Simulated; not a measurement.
# Ti2H3 (P4_2/mcm): single point

Wanted for Ti2H3 (P4_2/mcm): a single point.

All numbers are computed with an electronic-structure code, driven from Python. Level of theory: DFT LDA, plane waves, PAW.

## (1) The structure

The structure is tetragonal, space group P4_2/mcm (No. 132). The conventional cell has a = 4.343 Å, b = 4.343 Å, c = 4.386 Å, α = 90.00°, β = 90.00°, γ = 90.00°. Around Ti (site symmetry m2m) lie 6 H at 1.89 to 1.95 Å. Around H (site symmetry 222) lie 4 Ti at 1.89 Å. H (site symmetry -42m) has 4 Ti at 1.95 Å as nearest neighbours.

No structure file is read: the coordinates are typed or built in the script.

## (2) The code

ti2h3.py

```python
import sys

import dft as az


def main() -> None:
    cell = (
        az.Lattice.of((4.342848, 0.0, 0.0), (0.0, 4.342848, 0.0), (0.0, 0.0, 4.385892))
        .atom("Ti", (0.738101, 0.261899, 0.0))
        .atom("Ti", (0.261899, 0.738101, 0.0))
        .atom("Ti", (0.261899, 0.261899, 0.5))
        .atom("Ti", (0.738101, 0.738101, 0.5))
        .atom("H", (0.5, 0.0, 0.75))
        .atom("H", (0.5, 0.0, 0.25))
        .atom("H", (0.0, 0.5, 0.75))
        .atom("H", (0.0, 0.5, 0.25))
        .atom("H", (0.0, 0.0, 0.75))
        .atom("H", (0.0, 0.0, 0.25))
    )

    base = (
        cell.calculation()
        .basis(510)
        .functional(az.Functional.LDA)
        .occupations("Methfessel-Paxton")
        .kpoints(5, 5, 5, center="gamma")
    )
    try:
        result = base.run(threads=1, pin="off")
    except az.NonConvergedError as error:
        sys.exit(f"no convergence: {error}")
    except az.RefusalError as error:
        sys.exit(f"input refused: {error}")
    rep = result.report

    energy = rep["free_energy_ev"]
    print("Ti2H3: {:.6f} eV = {:.6f} Ry = {:.6f} Ha".format(energy, energy / 13.605693, energy / 27.211386))
    print("Fermi level {:.4f} eV, {} k-points, {} symmetry operations".format(rep["fermi_energy_ev"], rep["n_kpoints"], rep["n_symmetry_ops"]))

    print(len(rep["kpoints_frac"]), "irreducible k-points (fractions, weight)")
    for k, weight in list(zip(rep["kpoints_frac"], rep["kweights"]))[:20]:
        print("  {:8.4f} {:8.4f} {:8.4f}".format(*k), f"{weight:10.6f}")

    used = rep["setup"]
    print("cutoffs (eV):", used["ecut_ev"], used["ecutrho_ev"], " FFT grid:", used["fft_dense"])
    print("cell volume {:.3f} A^3, {} symmetry operations".format(used["cell_volume_ang3"], used["n_sym_ops"]))


if __name__ == "__main__":
    main()
```

## (3) The calls as engine input

The engine receives this input:

```yaml
crystal:
  lattice:
    - [4.342848, 0.0, 0.0]
    - [0.0, 4.342848, 0.0]
    - [0.0, 0.0, 4.385892]
  atoms:
    - { symbol: Ti, position: [0.738101, 0.261899, 0.0] }
    - { symbol: Ti, position: [0.261899, 0.738101, 0.0] }
    - { symbol: Ti, position: [0.261899, 0.261899, 0.5] }
    - { symbol: Ti, position: [0.738101, 0.738101, 0.5] }
    - { symbol: H, position: [0.5, 0.0, 0.75] }
    - { symbol: H, position: [0.5, 0.0, 0.25] }
    - { symbol: H, position: [0.0, 0.5, 0.75] }
    - { symbol: H, position: [0.0, 0.5, 0.25] }
    - { symbol: H, position: [0.0, 0.0, 0.75] }
    - { symbol: H, position: [0.0, 0.0, 0.25] }
basis:
  ecutwfc: 510.0
kpoints:
  mp_grid:
    grid: [5, 5, 5]
    shift: [0.0, 0.0, 0.0]
hamiltonian:
  xc: lda
scf:
  occupations:
    method: methfessel_paxton
```

## (4) Launch

Run with:

```console
$ python ti2h3.py
```

The program printed:

```text
Ti2H3: -9900.170225 eV = -727.649097 Ry = -363.824548 Ha
Fermi level 11.6811 eV, 18 k-points, 16 symmetry operations
18 irreducible k-points (fractions, weight)
    0.0000   0.0000   0.0000   0.008000
    0.0000   0.0000   0.2000   0.016000
    0.0000   0.0000   0.4000   0.016000
    0.0000   0.2000   0.0000   0.032000
    0.0000   0.2000   0.2000   0.064000
    0.0000   0.2000   0.4000   0.064000
    0.0000   0.4000   0.0000   0.032000
    0.0000   0.4000   0.2000   0.064000
    0.0000   0.4000   0.4000   0.064000
    0.2000   0.2000   0.0000   0.032000
    0.2000   0.2000   0.2000   0.064000
    0.2000   0.2000   0.4000   0.064000
    0.2000   0.4000   0.0000   0.064000
    0.2000   0.4000   0.2000   0.128000
    0.2000   0.4000   0.4000   0.128000
    0.4000   0.4000   0.0000   0.032000
    0.4000   0.4000   0.2000   0.064000
    0.4000   0.4000   0.4000   0.064000
cutoffs (eV): 510.0 2040.0  FFT grid: [32, 32, 36]
cell volume 82.719 A^3, 16 symmetry operations
```

Run time: 3.7 s. Hardware: 1 thread of Arm Neoverse V1, shared host; peak memory 0.4 GiB.

Lines on the test bed's own set-up are left out of the output.

## (5) What the engine kept of the run

The report of the run holds:

```tsv
item	value
SCF cycles in all	6
k-points solved	18
plane waves	2113
bands	37
valence electrons	54
free energy (eV)	-9900.17022
Fermi level (eV)	11.681
lowest empty less highest filled level on the mesh, by band count (eV)	-0.091
```

## (6) Outcome

```
       quantity                              value
    free energy  -9900.1702 eV (-990.0170 eV/atom)
gap on the mesh                               none
```

In words: Filled and empty levels meet on the mesh: no gap at this level. Caveats:
- The run is spin-unpolarised.
- The mesh is modest for a metal, so energies can be off by several to tens of meV an atom and pressures by half a GPa or more; differences at equal mesh fare better.
- Only differences from the Fermi energy are physical; the zero of the scale is a convention.
- The structure comes from a database of computed cells and needn't be a stable or known phase.
